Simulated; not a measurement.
# InGaP₂: the γ surface of a lattice plane, part 2 of 4

Aim: map the energy of InGaP2 (R3m, No. 160; 12 atoms in the cell) over two coordinates, and find its wells, ridges and stiffness.

DFT LDA, scalar-relativistic, plane waves, PAW.

## Step 4: Reference run: the relaxed cell repeated 3 times

File input.yaml:

```yaml
crystal:
  lattice:
    - [-1.9820002553, -3.4329251428, 0.0]
    - [1.9820002553, -3.4329251428, 0.0]
    - [0.0, 0.0, 19.5171696564]
  atoms:
    - { symbol: In, position: [1.0, 1.0, 0.5007599921] }
    - { symbol: In, position: [0.3333333333, 0.3333333333, 0.8340933255] }
    - { symbol: In, position: [0.6666666667, 0.6666666667, 0.1674266588] }
    - { symbol: Ga, position: [0.0, 0.0, 2.87142e-05] }
    - { symbol: Ga, position: [0.3333333333, 0.3333333333, 0.3333620475] }
    - { symbol: Ga, position: [0.6666666667, 0.6666666667, 0.6666953808] }
    - { symbol: P, position: [1.0, 1.0, 0.1193153604] }
    - { symbol: P, position: [0.3333333333, 0.3333333333, 0.4526486937] }
    - { symbol: P, position: [0.6666666667, 0.6666666667, 0.7859820271] }
    - { symbol: P, position: [1.0, 1.0, 0.6298949333] }
    - { symbol: P, position: [0.3333333333, 0.3333333333, 0.9632282666] }
    - { symbol: P, position: [0.6666666667, 0.6666666667, 0.2965616] }
basis:
  ecutwfc: 420
kpoints:
  mp_grid: { grid: [8, 8, 2] }
hamiltonian:
  xc: lda
  pseudopotentials: { kind: paw, paw: { folder: soft_1 } }
scf:
  occupations: { method: gaussian, width: 0.05 }
output:
  forces: true
  stress: true
  eigenvalues: true
```

Command:

```sh
$ dft run input.yaml --threads 2 --pin off --max-ram 4096MiB --backend cpu --events-out ev --progress --plain --runs-dir out
```

What it wrote, shortened:

```text
Warning: <dir> the record states the generating functional pbe (its physics header spells it `PBE`), which answers neither for hamiltonian.xc's functional nor for the lda family's — results may be inconsistent (PPs are generated against a specific XC)
[...]
Warning: RAYON_NUM_THREADS=2 ignored (pool sized by the plan → 2); use --threads N
[...]
Pseudopotentials: kind: paw
Pseudopotential: In, paw, valence charge 13, recommended cutoff 420 eV (normal), <dir>
Pseudopotential: Ga, paw, valence charge 13, recommended cutoff 420 eV (normal), <dir>
[...]
  atom   2  In     0.00000000    -0.00000000     0.00118082
  atom   3  In     0.00000000    -0.00000000     0.00118082
  atom   4  Ga     0.00000000     0.00000000    -0.00095753
  atom   5  Ga    -0.00000000     0.00000000    -0.00095753
  atom   6  Ga     0.00000000     0.00000000    -0.00095753
  atom   7  P      0.00000000     0.00000000    -0.00001723
  atom   8  P     -0.00000000     0.00000000    -0.00001723
[...]
--- Stress (GPa, compression-positive) ---
       -0.012341       0.000000       0.000000
        0.000000      -0.012341       0.000000
        0.000000       0.000000      -0.047538
  P = ⅓ Tr σ = -0.0241 GPa (-0.241 kbar)
--- Band table (eV; the first three rows and the last of 20) ---
[...]
```

Wall time 32 s (2 threads of Arm Neoverse N1, shared host); peak memory 0.61 GiB.

## Step 5: The grid

Gamma surface: rigid slide across a plane, one fault a cell; the plane is (0 0 −1) of the conventional cell, and the faces at the cut hold In and P.

The axes are (1) slide along a1: 6 values from 0.000 to 0.833, periodic; (2) slide along a2: 6 values from 0.000 to 0.833, periodic.

Nothing else is relaxed (rigid halves, spacing across the cut fixed). Energies count from the perfect crystal.

The two vectors of the plane (Å): (-1.982, -3.433, 0.000); (1.982, -3.433, 0.000).

Of the runs on the grid, 8 are shown in the steps below; the others differ only in the two coordinates.

## Step 6: The run at (0/6, 2/6) of the map's two axes

File input.yaml:

```yaml
crystal:
  lattice:
    - [-1.9820002553, -3.4329251428, 0.0]
    - [1.9820002553, -3.4329251428, 0.0]
    - [0.6606667518, -1.1443083809, 19.5171696564]
  atoms:
    - { symbol: In, position: [1.0, 0.910413336, 0.2687599921] }
    - { symbol: In, position: [0.3333333333, 0.1326355582, 0.6020933255] }
    - { symbol: In, position: [0.6666666667, 0.3548577804, 0.9354266588] }
    - { symbol: Ga, position: [0.0, -0.2560095714, 0.7680287142] }
    - { symbol: Ga, position: [0.3333333333, 0.2995459842, 0.1013620475] }
    - { symbol: Ga, position: [0.6666666667, 0.5217682064, 0.4346953808] }
    - { symbol: P, position: [1.0, 0.7042282132, 0.8873153604] }
    - { symbol: P, position: [0.3333333333, 0.2597837688, 0.2206486937] }
    - { symbol: P, position: [0.6666666667, 0.482005991, 0.5539820271] }
    - { symbol: P, position: [1.0, 0.8673683556, 0.3978949333] }
    - { symbol: P, position: [0.3333333333, 0.0895905778, 0.7312282666] }
    - { symbol: P, position: [0.6666666667, 0.6451461333, 0.0645616] }
basis:
  ecutwfc: 420
kpoints:
  mp_grid: { grid: [8, 8, 2] }
hamiltonian:
  xc: lda
  pseudopotentials: { kind: paw, paw: { folder: soft_1 } }
scf:
  occupations: { method: gaussian, width: 0.05 }
output:
  forces: true
  stress: true
  eigenvalues: true
```

Command:

```sh
$ dft run input.yaml --threads 2 --pin off --max-ram 4096MiB --backend cpu --events-out ev --progress --plain --runs-dir out
```

What it wrote, shortened:

```text
Warning: <dir> the record states the generating functional pbe (its physics header spells it `PBE`), which answers neither for hamiltonian.xc's functional nor for the lda family's — results may be inconsistent (PPs are generated against a specific XC)
[...]
Warning: RAYON_NUM_THREADS=2 ignored (pool sized by the plan → 2); use --threads N
[...]
Pseudopotentials: kind: paw
Pseudopotential: In, paw, valence charge 13, recommended cutoff 420 eV (normal), <dir>
Pseudopotential: Ga, paw, valence charge 13, recommended cutoff 420 eV (normal), <dir>
[...]
  atom   2  In     0.00406057    -0.01582338    -0.05080518
  atom   3  In     0.33855229    -0.52189183     0.64720749
  atom   4  Ga    -0.02132184    -0.10220050    -0.08191391
  atom   5  Ga     0.20932704    -0.05830399     0.06545841
  atom   6  Ga     0.00434428    -0.00830316    -0.05036232
  atom   7  P     -0.03385096    -0.06663927    -0.00019217
  atom   8  P     -0.07751454     0.12114330     0.09541214
[...]
--- Stress (GPa, compression-positive) ---
       -0.358098       0.468065      -0.473794
        0.468065      -0.461577       1.681591
       -0.473794       1.681591      -0.465163
  P = ⅓ Tr σ = -0.4283 GPa (-4.283 kbar)
--- Band table (eV; the first three rows and the last of 68) ---
[...]
```

Wall time 2.1 min (2 threads of Arm Neoverse N1, shared host); peak memory 1 GiB.

Energy on the map's scale: 44 meV/Å².

## Step 7: Changing settings: xc_grid 3

input.yaml: that of step 6 with these lines changed.

```diff
@@ -20,2 +20,3 @@
   ecutwfc: 420
+  xc_grid: 3
 kpoints:
@@ -29,3 +30,3 @@
   forces: true
+  eigenvalues: true
   stress: true
-  eigenvalues: true
```

Command:

```sh
$ dft run input.yaml --threads 2 --pin off --max-ram 4096MiB --backend cpu --events-out ev --progress --plain --runs-dir out
```

What it wrote, shortened:

```text
Warning: <dir> the record states the generating functional pbe (its physics header spells it `PBE`), which answers neither for hamiltonian.xc's functional nor for the lda family's — results may be inconsistent (PPs are generated against a specific XC)
[...]
Warning: RAYON_NUM_THREADS=2 ignored (pool sized by the plan → 2); use --threads N
[...]
Pseudopotentials: kind: paw
Pseudopotential: In, paw, valence charge 13, recommended cutoff 420 eV (normal), <dir>
Pseudopotential: Ga, paw, valence charge 13, recommended cutoff 420 eV (normal), <dir>
[...]
  atom   2  In     0.00406016    -0.01582287    -0.05080712
  atom   3  In     0.33855220    -0.52189178     0.64720536
  atom   4  Ga    -0.02132196    -0.10220049    -0.08191366
  atom   5  Ga     0.20932688    -0.05830395     0.06545858
  atom   6  Ga     0.00434417    -0.00830318    -0.05036196
  atom   7  P     -0.03385111    -0.06663900    -0.00018520
  atom   8  P     -0.07751459     0.12114342     0.09541924
[...]
--- Stress (GPa, compression-positive) ---
       -0.358096       0.468066      -0.473794
        0.468066      -0.461574       1.681590
       -0.473794       1.681590      -0.465155
  P = ⅓ Tr σ = -0.4283 GPa (-4.283 kbar)
--- Band table (eV; the first three rows and the last of 68) ---
[...]
```

Wall time 2.2 min (2 threads of Arm Neoverse N1, shared host); peak memory 1 GiB.

```csv
run,ending,energy change,pressure (GPa),gap (eV),force (eV/Å),cycles,time
step 6,converged,0,-0.4,0.50,1.07,10,2.1 min
variant,converged,0.0 meV/atom,-0.4,0.50,1.07,10,2.2 min
```

Changing the numerical grids leaves the energy as it was (0.0 meV/atom).

## Step 8: Point (4/6, 4/6) of the map's two axes

File input.yaml:

```yaml
crystal:
  lattice:
    - [-1.9820002553, -3.4329251428, 0.0]
    - [1.9820002553, -3.4329251428, 0.0]
    - [0.0, -4.5772335237, 19.5171696564]
  atoms:
    - { symbol: In, position: [0.8208266719, 0.8208266719, 0.2687599921] }
    - { symbol: In, position: [-0.068062217, -0.068062217, 0.6020933255] }
    - { symbol: In, position: [0.0430488941, 0.0430488941, 0.9354266588] }
    - { symbol: Ga, position: [-0.5120191428, -0.5120191428, 0.7680287142] }
    - { symbol: Ga, position: [0.265758635, 0.265758635, 0.1013620475] }
    - { symbol: Ga, position: [0.3768697461, 0.3768697461, 0.4346953808] }
    - { symbol: P, position: [0.4084564264, 0.4084564264, 0.8873153604] }
    - { symbol: P, position: [0.1862342042, 0.1862342042, 0.2206486937] }
    - { symbol: P, position: [0.2973453153, 0.2973453153, 0.5539820271] }
    - { symbol: P, position: [0.7347367111, 0.7347367111, 0.3978949333] }
    - { symbol: P, position: [-0.1541521778, -0.1541521778, 0.7312282666] }
    - { symbol: P, position: [0.6236256, 0.6236256, 0.0645616] }
basis:
  ecutwfc: 420
kpoints:
  mp_grid: { grid: [8, 8, 2] }
hamiltonian:
  xc: lda
  pseudopotentials: { kind: paw, paw: { folder: soft_1 } }
scf:
  occupations: { method: gaussian, width: 0.05 }
output:
  forces: true
  stress: true
  eigenvalues: true
```

Command:

```sh
$ dft run input.yaml --threads 2 --pin off --max-ram 4096MiB --backend cpu --events-out ev --progress --plain --runs-dir out
```

What it wrote, shortened:

```text
[...]
SCF converged after 10 iterations
Free energy (F): -31850.734815 eV
[...]
E sigma→0 (E₀):  -31850.734375 eV
Entropy (-TS):   -0.000879 eV (-0.073 meV/atom)
Fermi energy:    7.343698 eV
[...]
--- Forces (eV/Å), atoms counted from 1 ---
  atom   1  In     0.00000000    -0.00005040    -0.08480127
  atom   2  In     0.00000000    -0.00003946    -0.08389405
  atom   3  In     0.00000000     0.00007934     0.53442916
[...]
  atom   5  Ga     0.00000000     0.00011779     0.07348478
  atom   6  Ga     0.00000000     0.00006958    -0.08602787
  atom   7  P      0.00000000    -0.00010575     0.08202175
  atom   8  P      0.00000000     0.00012407     0.13549382
[...]
--- Stress (GPa, compression-positive) ---
       -0.912341       0.000000       0.000000
        0.000000      -0.912812      -0.000296
        0.000000      -0.000296      -0.355850
  P = ⅓ Tr σ = -0.7270 GPa (-7.270 kbar)
--- Band table (eV; the first three rows and the last of 42) ---
[...]
```

Wall time 74 s (2 threads of Arm Neoverse N1, shared host); peak memory 0.79 GiB.

Energy on the map's scale: 69 meV/Å².

## Step 9: Point (2/6, 2/6) of the map's two axes

File input.yaml:

```yaml
crystal:
  lattice:
    - [-1.9820002553, -3.4329251428, 0.0]
    - [1.9820002553, -3.4329251428, 0.0]
    - [0.0, -2.2886167619, 19.5171696564]
  atoms:
    - { symbol: In, position: [0.910413336, 0.910413336, 0.2687599921] }
    - { symbol: In, position: [0.1326355582, 0.1326355582, 0.6020933255] }
    - { symbol: In, position: [0.3548577804, 0.3548577804, 0.9354266588] }
    - { symbol: Ga, position: [-0.2560095714, -0.2560095714, 0.7680287142] }
    - { symbol: Ga, position: [0.2995459842, 0.2995459842, 0.1013620475] }
    - { symbol: Ga, position: [0.5217682064, 0.5217682064, 0.4346953808] }
    - { symbol: P, position: [0.7042282132, 0.7042282132, 0.8873153604] }
    - { symbol: P, position: [0.2597837688, 0.2597837688, 0.2206486937] }
    - { symbol: P, position: [0.482005991, 0.482005991, 0.5539820271] }
    - { symbol: P, position: [0.8673683556, 0.8673683556, 0.3978949333] }
    - { symbol: P, position: [0.0895905778, 0.0895905778, 0.7312282666] }
    - { symbol: P, position: [0.6451461333, 0.6451461333, 0.0645616] }
basis:
  ecutwfc: 420
kpoints:
  mp_grid: { grid: [8, 8, 2] }
hamiltonian:
  xc: lda
  pseudopotentials: { kind: paw, paw: { folder: soft_1 } }
scf:
  occupations: { method: gaussian, width: 0.05 }
output:
  forces: true
  stress: true
  eigenvalues: true
```

Command:

```sh
$ dft run input.yaml --threads 2 --pin off --max-ram 4096MiB --backend cpu --events-out ev --progress --plain --runs-dir out
```

What it wrote, shortened:

```text
[...]
SCF converged after 10 iterations
Free energy (F): -31850.402341 eV
[...]
E sigma→0 (E₀):  -31850.401844 eV
Entropy (-TS):   -0.000994 eV (-0.083 meV/atom)
Fermi energy:    7.390693 eV
[...]
--- Forces (eV/Å), atoms counted from 1 ---
  atom   1  In     0.00000000    -0.00002281    -0.09633438
  atom   2  In     0.00000000    -0.00004094    -0.07845872
  atom   3  In     0.00000000     0.00000561     0.50017132
[...]
  atom   5  Ga     0.00000000    -0.00001915     0.14993993
  atom   6  Ga     0.00000000    -0.00011417    -0.08003982
  atom   7  P      0.00000000    -0.00001972    -0.15873161
  atom   8  P      0.00000000    -0.00003754     0.18121004
[...]
--- Stress (GPa, compression-positive) ---
       -0.629897       0.000000       0.000000
        0.000000      -0.630091      -0.000130
        0.000000      -0.000130       0.773152
  P = ⅓ Tr σ = -0.1623 GPa (-1.623 kbar)
--- Band table (eV; the first three rows and the last of 42) ---
[...]
```

It took 70 s on 2 threads of Arm Neoverse N1, shared host; peak memory 0.79 GiB.

On the map this point reads 94 meV/Å².

[end of part 2 of 4]
